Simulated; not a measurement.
# SnTe: a tetragonal deformation path, part 2 of 2

The task, for SnTe: follow a tetragonal deformation at fixed volume.

DFT PBE+D3(BJ), scalar-relativistic, plane waves, PAW. The steps go on from the part before.

## Step 11: ρ = 1.300

input.yaml

```yaml
crystal:
  lattice:
    - [3.5055067787, 0.0, 0.0]
    - [0.0, 3.5055067787, 0.0]
    - [0.0, 0.0, 4.5571588123]
  atoms:
    - { symbol: Sn, position: [0.0, 0.0, 0.0] }
    - { symbol: Te, position: [0.5, 0.5, 0.5] }
basis:
  ecutwfc: 420
kpoints:
  mp_grid: { grid: [18, 18, 18] }
hamiltonian:
  xc: pbe
  dispersion: d3bj
scf:
  occupations: { method: gaussian, width: 0.15 }
output:
  forces: true
  stress: true
  eigenvalues: true
```

On the command line:

```
$ dft run input.yaml --threads 1 --pin off --max-ram 2560MiB --backend cpu --events-out ev --progress --plain --runs-dir out
```

Standard output (excerpt; [...] marks lines left out):

```text
Warning: RAYON_NUM_THREADS=1 ignored (pool sized by the plan → 1); use --threads N
[...]
Pseudopotentials: kind: paw
Pseudopotential: Sn, paw, valence charge 14, recommended cutoff 420 eV (normal), Sn.paw
Pseudopotential: Te, paw, valence charge 16, recommended cutoff 420 eV (normal), Te.paw
Functional definition: PBE
[...]
Crystal: 2 atoms, lattice volume = 56.001 Å³
Basis set: ecut = 420 eV, 1075 PW (Γ), exchange–correlation on 48×48×64 points (8 copies of the dense FFT grid, shifted against one another)
Bands: 19, of which v1, the nominal top of the filled ones, is band 15 counted from 1 (14 counted from 0)
Symmetry: 16 space group operations
Space group: P4/mmm (ITA 123), of the structure as read, at distance tolerance 3.8e-5 Å
k-points: 550 of 5832
[...]
SCF iter   1: F=—  HF=-13004.876072 eV  |F-HF|=—  |Δ(HF+E_count)|=         —  Δρ=1.32e-3  dr2=2.45e-3  ethr=1.77e-3  ⟨swp⟩=5.7  Hψ=51209  notcnv=0
[...]
SCF iter   7: F=-13004.874434 eV  HF=-13004.874434 eV  |F-HF|=2.20e-9  |Δ(HF+E_count)|=   6.62e-8  Δρ=1.68e-6  dr2=1.97e-9  ethr=3.02e-10  ⟨swp⟩=4.8  Hψ=36862  notcnv=0
[...]
SCF converged after 7 iterations
Free energy (F): -13004.874434 eV
[...]
E sigma→0 (E₀):  -13004.866881 eV
Entropy (-TS):   -0.015107 eV (-7.553 meV/atom)
Fermi energy:    11.158412 eV
[...]
--- Forces (eV/Å), atoms counted from 1 ---
  atom   1  Sn    -0.00000000    -0.00000000     0.00000000
  atom   2  Te     0.00000000    -0.00000000     0.00000000
[...]
--- Stress (GPa, compression-positive) ---
        2.348955       0.000000       0.000000
        0.000000       2.348955       0.000000
        0.000000       0.000000      -4.555847
  P = ⅓ Tr σ = 0.0474 GPa (0.474 kbar)
--- Band table (eV; the first three rows and the last of 550) ---
  k-point 0: bands = ["-25.9488", "-25.9366", "-25.9301", "-25.9301", "-25.9286", "-10.7272", "-10.7027", "-10.6493", "-10.6493", "-10.6165", "-1.9621", "4.7308", "6.8389", "10.5185", "10.5185", "14.7786", "15.5106", "16.3433", "16.7272"]
[...]
```

It took 31 s on 1 thread of Arm Neoverse V1, shared host; peak memory 0.69 GiB.

## Step 12: At ρ = 0.920

Changes to input.yaml since step 11:

```diff
@@ -2,5 +2,5 @@
   lattice:
-    - [3.5055067787, 0.0, 0.0]
-    - [0.0, 3.5055067787, 0.0]
-    - [0.0, 0.0, 4.5571588123]
+    - [3.933712836, 0.0, 0.0]
+    - [0.0, 3.933712836, 0.0]
+    - [0.0, 0.0, 3.6190158091]
   atoms:
@@ -21 +21,5 @@
   eigenvalues: true
+  write_density: true
+  write_potential: true
+  elf: true
+  volumetric_format: npy
```

On the command line:

```
$ dft run input.yaml --threads 1 --pin off --max-ram 2560MiB --backend cpu --events-out ev --progress --plain --runs-dir out
```

Standard output (excerpt; [...] marks lines left out):

```text
[...]
SCF converged after 7 iterations
Free energy (F): -13005.116417 eV
[...]
E sigma→0 (E₀):  -13005.109512 eV
Entropy (-TS):   -0.013810 eV (-6.905 meV/atom)
Fermi energy:    10.915421 eV
[...]
--- Forces (eV/Å), atoms counted from 1 ---
  atom   1  Sn     0.00000000     0.00000000     0.00000000
  atom   2  Te     0.00000000    -0.00000000    -0.00000000
[...]
--- Stress (GPa, compression-positive) ---
       -0.685627       0.000000       0.000000
        0.000000      -0.685627       0.000000
        0.000000       0.000000       1.314690
  P = ⅓ Tr σ = -0.0189 GPa (-0.189 kbar)
--- Band table (eV; the first three rows and the last of 550) ---
  k-point 0: bands = ["-25.8634", "-25.8459", "-25.8459", "-25.8270", "-25.8225", "-10.7474", "-10.7279", "-10.6948", "-10.6843", "-10.6843", "-1.8963", "5.6263", "8.5710", "8.5710", "9.9117", "14.0197", "14.8140", "16.4042", "16.4042"]
[...]
```

Wall time 48 s (1 thread of Arm Neoverse V1, shared host); peak memory 0.68 GiB.

Density in a lattice plane of the grid's cell (edges 3.93 and 3.62 Å, at 0.000 of the third edge), which holds Sn.

Values in e/Å³, 12 rows by 12 columns:
```
10.61  6.48  1.96  0.44  0.16  0.08  0.06  0.08  0.16  0.44  1.96  6.48
 3.42  2.26  0.86  0.29  0.13  0.08  0.06  0.08  0.13  0.29  0.86  2.26
 0.83  0.63  0.34  0.18  0.11  0.08  0.07  0.08  0.11  0.18  0.34  0.63
 0.25  0.22  0.16  0.11  0.09  0.07  0.07  0.07  0.09  0.11  0.16  0.22
 0.12  0.11  0.10  0.08  0.08  0.07  0.07  0.07  0.08  0.08  0.10  0.11
 0.09  0.09  0.08  0.08  0.07  0.07  0.07  0.07  0.07  0.08  0.08  0.09
 0.12  0.11  0.10  0.08  0.08  0.07  0.07  0.07  0.08  0.08  0.10  0.11
 0.25  0.22  0.16  0.11  0.09  0.07  0.07  0.07  0.09  0.11  0.16  0.22
 0.83  0.63  0.34  0.18  0.11  0.08  0.07  0.08  0.11  0.18  0.34  0.63
 3.42  2.26  0.86  0.29  0.13  0.08  0.06  0.08  0.13  0.29  0.86  2.26
10.61  6.48  1.96  0.44  0.16  0.08  0.06  0.08  0.16  0.44  1.96  6.48
16.50  9.85  2.77  0.53  0.18  0.08  0.06  0.08  0.18  0.53  2.77  9.85
```
Columns run along the first of these edges and rows up along the second, over one cell in 12 and 12 even steps from the bottom left corner. Atoms in the plane (fractional): Sn at (0.00, 0.00).

ELF in the same plane.

Values, 12 rows by 12 columns:
```
0.01 0.06 0.27 0.34 0.29 0.15 0.08 0.15 0.29 0.34 0.27 0.06
0.16 0.24 0.34 0.32 0.26 0.13 0.09 0.13 0.26 0.32 0.34 0.24
0.35 0.35 0.33 0.31 0.20 0.12 0.09 0.12 0.20 0.31 0.33 0.35
0.32 0.32 0.30 0.23 0.14 0.10 0.09 0.10 0.14 0.23 0.30 0.32
0.23 0.22 0.18 0.14 0.11 0.09 0.09 0.09 0.11 0.14 0.18 0.22
0.15 0.14 0.13 0.11 0.10 0.09 0.09 0.09 0.10 0.11 0.13 0.14
0.23 0.22 0.18 0.14 0.11 0.09 0.09 0.09 0.11 0.14 0.18 0.22
0.32 0.32 0.30 0.23 0.14 0.10 0.09 0.10 0.14 0.23 0.30 0.32
0.35 0.35 0.33 0.31 0.20 0.12 0.09 0.12 0.20 0.31 0.33 0.35
0.16 0.24 0.34 0.32 0.26 0.13 0.09 0.13 0.26 0.32 0.34 0.24
0.01 0.06 0.27 0.34 0.29 0.15 0.08 0.15 0.29 0.34 0.27 0.06
0.00 0.02 0.21 0.35 0.30 0.16 0.08 0.16 0.30 0.35 0.21 0.02
```
Columns run along the first of these edges and rows up along the second, over one cell in 12 and 12 even steps from the bottom left corner. Atoms in the plane (fractional): Sn at (0.00, 0.00).

Both are smooth fields of the valence electrons: close to the nuclei they are not physical.

The highest ELF values outside the cores: 0.63 beside Te, off the lines to its neighbours, 1.3 Å from Te.

## Step 13: Point ρ = 1.100

input.yaml

```yaml
crystal:
  lattice:
    - [3.7062470666, 0.0, 0.0]
    - [0.0, 3.7062470666, 0.0]
    - [0.0, 0.0, 4.0768717732]
  atoms:
    - { symbol: Sn, position: [0.0, 0.0, 0.0] }
    - { symbol: Te, position: [0.5, 0.5, 0.5] }
basis:
  ecutwfc: 420
kpoints:
  mp_grid: { grid: [18, 18, 18] }
hamiltonian:
  xc: pbe
  dispersion: d3bj
scf:
  occupations: { method: gaussian, width: 0.15 }
output:
  forces: true
  stress: true
  eigenvalues: true
```

On the command line:

```
$ dft run input.yaml --threads 1 --pin off --max-ram 2560MiB --backend cpu --events-out ev --progress --plain --runs-dir out
```

Standard output (excerpt; [...] marks lines left out):

```text
[...]
SCF converged after 6 iterations
Free energy (F): -13005.098545 eV
[...]
E sigma→0 (E₀):  -13005.091687 eV
Entropy (-TS):   -0.013715 eV (-6.857 meV/atom)
Fermi energy:    10.918003 eV
[...]
--- Forces (eV/Å), atoms counted from 1 ---
  atom   1  Sn     0.00000000     0.00000000     0.00000000
  atom   2  Te     0.00000000     0.00000000     0.00000000
[...]
--- Stress (GPa, compression-positive) ---
        1.160420       0.000000       0.000000
        0.000000       1.160420       0.000000
        0.000000       0.000000      -2.495488
  P = ⅓ Tr σ = -0.0582 GPa (-0.582 kbar)
--- Band table (eV; the first three rows and the last of 550) ---
  k-point 0: bands = ["-25.8498", "-25.8496", "-25.8438", "-25.8438", "-25.8401", "-10.7449", "-10.7307", "-10.6911", "-10.6911", "-10.6809", "-1.8958", "5.5892", "8.0714", "9.5056", "9.5056", "14.1692", "14.7179", "16.3947", "16.7181"]
[...]
```

Run time: 30 s. Hardware: 1 thread of Arm Neoverse V1, shared host; peak memory 0.69 GiB.

## Step 14: Point ρ = 0.650

Changes to input.yaml since step 13:

```diff
@@ -2,5 +2,5 @@
   lattice:
-    - [3.7062470666, 0.0, 0.0]
-    - [0.0, 3.7062470666, 0.0]
-    - [0.0, 0.0, 4.0768717732]
+    - [4.416661781, 0.0, 0.0]
+    - [0.0, 4.416661781, 0.0]
+    - [0.0, 0.0, 2.8708301577]
   atoms:
```

On the command line:

```
$ dft run input.yaml --threads 1 --pin off --max-ram 2560MiB --backend cpu --events-out ev --progress --plain --runs-dir out
```

Standard output (excerpt; [...] marks lines left out):

```text
Warning: RAYON_NUM_THREADS=1 ignored (pool sized by the plan → 1); use --threads N
[...]
Pseudopotentials: kind: paw
Pseudopotential: Sn, paw, valence charge 14, recommended cutoff 420 eV (normal), Sn.paw
Pseudopotential: Te, paw, valence charge 16, recommended cutoff 420 eV (normal), Te.paw
Functional definition: PBE
[...]
Crystal: 2 atoms, lattice volume = 56.001 Å³
Basis set: ecut = 420 eV, 1105 PW (Γ), exchange–correlation on 60×60×40 points (8 copies of the dense FFT grid, shifted against one another)
Bands: 19, of which v1, the nominal top of the filled ones, is band 15 counted from 1 (14 counted from 0)
Symmetry: 16 space group operations
Space group: P4/mmm (ITA 123), of the structure as read, at distance tolerance 3.8e-5 Å
k-points: 550 of 5832
[...]
SCF iter   1: F=—  HF=-13004.594075 eV  |F-HF|=—  |Δ(HF+E_count)|=         —  Δρ=1.49e-3  dr2=1.21e-3  ethr=1.77e-3  ⟨swp⟩=5.7  Hψ=51738  notcnv=0
[...]
SCF iter   6: F=-13004.592804 eV  HF=-13004.592804 eV  |F-HF|=2.83e-8  |Δ(HF+E_count)|=   6.81e-8  Δρ=8.16e-6  dr2=2.82e-8  ethr=3.33e-10  ⟨swp⟩=6.7  Hψ=51021  notcnv=0
[...]
SCF converged after 6 iterations
Free energy (F): -13004.592804 eV
[...]
E sigma→0 (E₀):  -13004.586676 eV
Entropy (-TS):   -0.012257 eV (-6.129 meV/atom)
Fermi energy:    11.305815 eV
[...]
--- Forces (eV/Å), atoms counted from 1 ---
  atom   1  Sn     0.00000000     0.00000000     0.00000000
  atom   2  Te     0.00000000    -0.00000000     0.00000000
[...]
--- Stress (GPa, compression-positive) ---
       -0.672669       0.000000       0.000000
        0.000000      -0.672669       0.000000
        0.000000       0.000000      16.491757
  P = ⅓ Tr σ = 5.0488 GPa (50.488 kbar)
--- Band table (eV; the first three rows and the last of 550) ---
  k-point 0: bands = ["-26.2593", "-26.0839", "-26.0839", "-25.9994", "-25.9983", "-10.9215", "-10.6401", "-10.6348", "-10.4868", "-10.4868", "-2.4807", "3.4688", "7.0610", "7.0610", "13.0398", "13.8806", "13.8806", "15.3382", "17.8795"]
[...]
```

Wall time 29 s (1 thread of Arm Neoverse V1, shared host); peak memory 0.69 GiB.

## Step 15: ρ = 1.500

Changes to input.yaml since step 14:

```diff
@@ -2,5 +2,5 @@
   lattice:
-    - [4.416661781, 0.0, 0.0]
-    - [0.0, 4.416661781, 0.0]
-    - [0.0, 0.0, 2.8708301577]
+    - [3.3422185272, 0.0, 0.0]
+    - [0.0, 3.3422185272, 0.0]
+    - [0.0, 0.0, 5.0133277908]
   atoms:
```

On the command line:

```
$ dft run input.yaml --threads 1 --pin off --max-ram 2560MiB --backend cpu --events-out ev --progress --plain --runs-dir out
```

Standard output (excerpt; [...] marks lines left out):

```text
Warning: RAYON_NUM_THREADS=1 ignored (pool sized by the plan → 1); use --threads N
[...]
Pseudopotentials: kind: paw
Pseudopotential: Sn, paw, valence charge 14, recommended cutoff 420 eV (normal), Sn.paw
Pseudopotential: Te, paw, valence charge 16, recommended cutoff 420 eV (normal), Te.paw
Functional definition: PBE
[...]
Crystal: 2 atoms, lattice volume = 56.001 Å³
Basis set: ecut = 420 eV, 1105 PW (Γ), exchange–correlation on 48×48×72 points (8 copies of the dense FFT grid, shifted against one another)
Bands: 19, of which v1, the nominal top of the filled ones, is band 15 counted from 1 (14 counted from 0)
Symmetry: 16 space group operations
Space group: P4/mmm (ITA 123), of the structure as read, at distance tolerance 3.8e-5 Å
k-points: 550 of 5832
[...]
SCF iter   1: F=—  HF=-13004.736203 eV  |F-HF|=—  |Δ(HF+E_count)|=         —  Δρ=8.83e-4  dr2=6.87e-4  ethr=1.77e-3  ⟨swp⟩=5.7  Hψ=51541  notcnv=0
[...]
SCF iter   6: F=-13004.734749 eV  HF=-13004.734749 eV  |F-HF|=4.20e-8  |Δ(HF+E_count)|=   4.09e-8  Δρ=7.91e-6  dr2=3.77e-8  ethr=3.33e-10  ⟨swp⟩=5.9  Hψ=46759  notcnv=0
[...]
SCF converged after 6 iterations
Free energy (F): -13004.734749 eV
[...]
E sigma→0 (E₀):  -13004.726794 eV
Entropy (-TS):   -0.015911 eV (-7.956 meV/atom)
Fermi energy:    11.211474 eV
[...]
--- Forces (eV/Å), atoms counted from 1 ---
  atom   1  Sn    -0.00000000     0.00000000     0.00000000
  atom   2  Te     0.00000000    -0.00000000    -0.00000000
[...]
--- Stress (GPa, compression-positive) ---
        0.027589       0.000000       0.000000
        0.000000       0.027589      -0.000000
        0.000000      -0.000000      -1.019615
  P = ⅓ Tr σ = -0.3215 GPa (-3.215 kbar)
--- Band table (eV; the first three rows and the last of 550) ---
  k-point 0: bands = ["-26.1340", "-26.0996", "-26.0800", "-26.0773", "-26.0773", "-10.6594", "-10.6481", "-10.5602", "-10.5602", "-10.4858", "-2.1008", "3.7495", "6.1147", "11.4394", "11.4394", "15.8393", "16.2677", "16.3031", "16.8799"]
[...]
```

Run time: 27 s. Hardware: 1 thread of Arm Neoverse V1, shared host; peak memory 0.69 GiB.

## Step 16: Changed: xc revpbe, dispersion d4, ecutwfc left out

Changes to input.yaml since step 15:

```diff
@@ -8,4 +8,2 @@
     - { symbol: Te, position: [0.5, 0.5, 0.5] }
-basis:
-  ecutwfc: 420
 kpoints:
@@ -13,4 +11,4 @@
 hamiltonian:
-  xc: pbe
-  dispersion: d3bj
+  xc: revpbe
+  dispersion: d4
 scf:
@@ -19,3 +17,3 @@
   forces: true
+  eigenvalues: true
   stress: true
-  eigenvalues: true
```

On the command line:

```
$ dft run input.yaml --threads 1 --pin off --max-ram 2560MiB --backend cpu --events-out ev --progress --plain --runs-dir out
```

Standard output (excerpt; [...] marks lines left out):

```text
Warning: RAYON_NUM_THREADS=1 ignored (pool sized by the plan → 1); use --threads N
[...]
Pseudopotentials: kind: paw
Pseudopotential: Sn, paw, valence charge 14, recommended cutoff 420 eV (normal), Sn.paw
Pseudopotential: Te, paw, valence charge 16, recommended cutoff 420 eV (normal), Te.paw
Functional definition: revPBE
[...]
Crystal: 2 atoms, lattice volume = 56.001 Å³
Basis set: ecut = 420 eV, 1105 PW (Γ), exchange–correlation on 48×48×72 points (8 copies of the dense FFT grid, shifted against one another)
Bands: 19, of which v1, the nominal top of the filled ones, is band 15 counted from 1 (14 counted from 0)
Symmetry: 16 space group operations
Space group: P4/mmm (ITA 123), of the structure as read, at distance tolerance 3.8e-5 Å
k-points: 550 of 5832
[...]
SCF iter   1: F=—  HF=-13017.719416 eV  |F-HF|=—  |Δ(HF+E_count)|=         —  Δρ=1.70e-3  dr2=1.97e-3  ethr=1.77e-3  ⟨swp⟩=5.7  Hψ=51528  notcnv=0
[...]
SCF iter   6: F=-13017.717637 eV  HF=-13017.717637 eV  |F-HF|=1.36e-10  |Δ(HF+E_count)|=   2.71e-8  Δρ=4.44e-6  dr2=1.64e-8  ethr=3.33e-10  ⟨swp⟩=6.6  Hψ=49908  notcnv=0
[...]
SCF converged after 6 iterations
Free energy (F): -13017.717637 eV
[...]
E sigma→0 (E₀):  -13017.709701 eV
Entropy (-TS):   -0.015873 eV (-7.936 meV/atom)
Fermi energy:    11.293496 eV
[...]
--- Forces (eV/Å), atoms counted from 1 ---
  atom   1  Sn    -0.00000000     0.00000000    -0.00000000
  atom   2  Te     0.00000000    -0.00000000    -0.00000000
[...]
--- Stress (GPa, compression-positive) ---
       -0.385249       0.000000       0.000000
        0.000000      -0.385249      -0.000000
        0.000000      -0.000000      -1.381740
  P = ⅓ Tr σ = -0.7174 GPa (-7.174 kbar)
--- Band table (eV; the first three rows and the last of 550) ---
  k-point 0: bands = ["-26.0924", "-26.0584", "-26.0380", "-26.0355", "-26.0355", "-10.6289", "-10.6200", "-10.5317", "-10.5317", "-10.4565", "-2.0144", "3.8544", "6.1870", "11.5199", "11.5199", "15.9140", "16.3186", "16.4116", "16.9864"]
[...]
```

Wall time 28 s (1 thread of Arm Neoverse V1, shared host); peak memory 0.69 GiB.

```tsv
run	ending	energy change	pressure (GPa)	gap (eV)	force (eV/Å)	cycles	time
step 15	converged	-	-0.3	0.00	0.00	6	27 s
variant	converged	not comparable	-0.7	0.00	0.00	6	28 s
```

After a change of functional the difference of the totals has no physical meaning; the pressure goes from -0.3 to -0.7 GPa. The dispersion term changed too.

## Step 17: At ρ = 0.960

Changes to input.yaml since step 15:

```diff
@@ -2,5 +2,5 @@
   lattice:
-    - [3.3422185272, 0.0, 0.0]
-    - [0.0, 3.3422185272, 0.0]
-    - [0.0, 0.0, 5.0133277908]
+    - [3.8783010488, 0.0, 0.0]
+    - [0.0, 3.8783010488, 0.0]
+    - [0.0, 0.0, 3.7231690069]
   atoms:
```

On the command line:

```
$ dft run input.yaml --threads 1 --pin off --max-ram 2560MiB --backend cpu --events-out ev --progress --plain --runs-dir out
```

Standard output (excerpt; [...] marks lines left out):

```text
[...]
SCF converged after 7 iterations
Free energy (F): -13005.132990 eV
[...]
E sigma→0 (E₀):  -13005.125546 eV
Entropy (-TS):   -0.014889 eV (-7.444 meV/atom)
Fermi energy:    10.878577 eV
[...]
--- Forces (eV/Å), atoms counted from 1 ---
  atom   1  Sn     0.00000000     0.00000000     0.00000000
  atom   2  Te     0.00000000    -0.00000000     0.00000000
[...]
--- Stress (GPa, compression-positive) ---
       -0.585312       0.000000       0.000000
        0.000000      -0.585312       0.000000
        0.000000       0.000000       0.652199
  P = ⅓ Tr σ = -0.1728 GPa (-1.728 kbar)
--- Band table (eV; the first three rows and the last of 550) ---
  k-point 0: bands = ["-25.8382", "-25.8276", "-25.8276", "-25.8243", "-25.8188", "-10.7547", "-10.7463", "-10.7071", "-10.7021", "-10.7021", "-1.8851", "5.7135", "8.7794", "8.7794", "9.4250", "14.1702", "14.5217", "16.5371", "16.5371"]
[...]
```

Run time: 34 s. Hardware: 1 thread of Arm Neoverse V1, shared host; peak memory 0.69 GiB.

## Step 18: ρ = 1.050

Changes to input.yaml since step 17:

```diff
@@ -2,5 +2,5 @@
   lattice:
-    - [3.8783010488, 0.0, 0.0]
-    - [0.0, 3.8783010488, 0.0]
-    - [0.0, 0.0, 3.7231690069]
+    - [3.7641665322, 0.0, 0.0]
+    - [0.0, 3.7641665322, 0.0]
+    - [0.0, 0.0, 3.9523748588]
   atoms:
```

On the command line:

```
$ dft run input.yaml --threads 1 --pin off --max-ram 2560MiB --backend cpu --events-out ev --progress --plain --runs-dir out
```

Standard output (excerpt; [...] marks lines left out):

```text
[...]
SCF converged after 6 iterations
Free energy (F): -13005.128764 eV
[...]
E sigma→0 (E₀):  -13005.121382 eV
Entropy (-TS):   -0.014763 eV (-7.382 meV/atom)
Fermi energy:    10.881983 eV
[...]
--- Forces (eV/Å), atoms counted from 1 ---
  atom   1  Sn    -0.00000000     0.00000000     0.00000000
  atom   2  Te     0.00000000     0.00000000     0.00000000
[...]
--- Stress (GPa, compression-positive) ---
        0.464536       0.000000       0.000000
        0.000000       0.464536       0.000000
        0.000000       0.000000      -1.420536
  P = ⅓ Tr σ = -0.1638 GPa (-1.638 kbar)
--- Band table (eV; the first three rows and the last of 550) ---
  k-point 0: bands = ["-25.8346", "-25.8311", "-25.8268", "-25.8260", "-25.8260", "-10.7534", "-10.7457", "-10.7044", "-10.7044", "-10.6989", "-1.8858", "5.7011", "8.4996", "9.2470", "9.2470", "14.1914", "14.5194", "16.4829", "16.6899"]
[...]
```

Run time: 30 s. Hardware: 1 thread of Arm Neoverse V1, shared host; peak memory 0.69 GiB.

## Step 19: The scan collected

Collected from the runs (energy zero: the undisturbed cell):

```tsv
ρ	ΔE (meV/atom)	pressure (GPa)	space group
0.650	273.2	5.0	P4/mmm
0.707	140.6	2.4	P4/mmm
0.780	58.7	0.8	P4/mmm
0.850	30.1	0.4	P4/mmm
0.920	11.4	0.0	P4/mmm
0.960	3.1	-0.2	P4/mmm
1.000	0.0	-0.2	Pm-3m
1.050	5.3	-0.2	P4/mmm
1.100	20.4	-0.1	P4/mmm
1.200	70.3	0.1	P4/mmm
1.300	132.4	0.0	P4/mmm
1.414	187.1	-0.2	P4/mmm
1.500	202.3	-0.3	P4/mmm
```

## Step 20: What came out

What follows sums up all 2 parts.

| quantity | value |
| --- | --- |
| highest point | 273.2 meV/atom at ρ = 0.650 |
| step 3, run with mixing.algorithm anderson, mixing.beta 0.1 (against step 2) | 0.0 meV/atom |
| step 9, run with mp_grid.grid [22, 22, 22] (against step 8) | -0.1 meV/atom |
| step 16, run with xc revpbe, dispersion d4, ecutwfc left out (against step 15) | converged; the pressure goes from -0.3 to -0.7 GPa |

What this shows: The undisturbed cell stays the lowest of the sampled points. No further minimum shows among the sampled points. The runs treat Te without spin-orbit coupling.
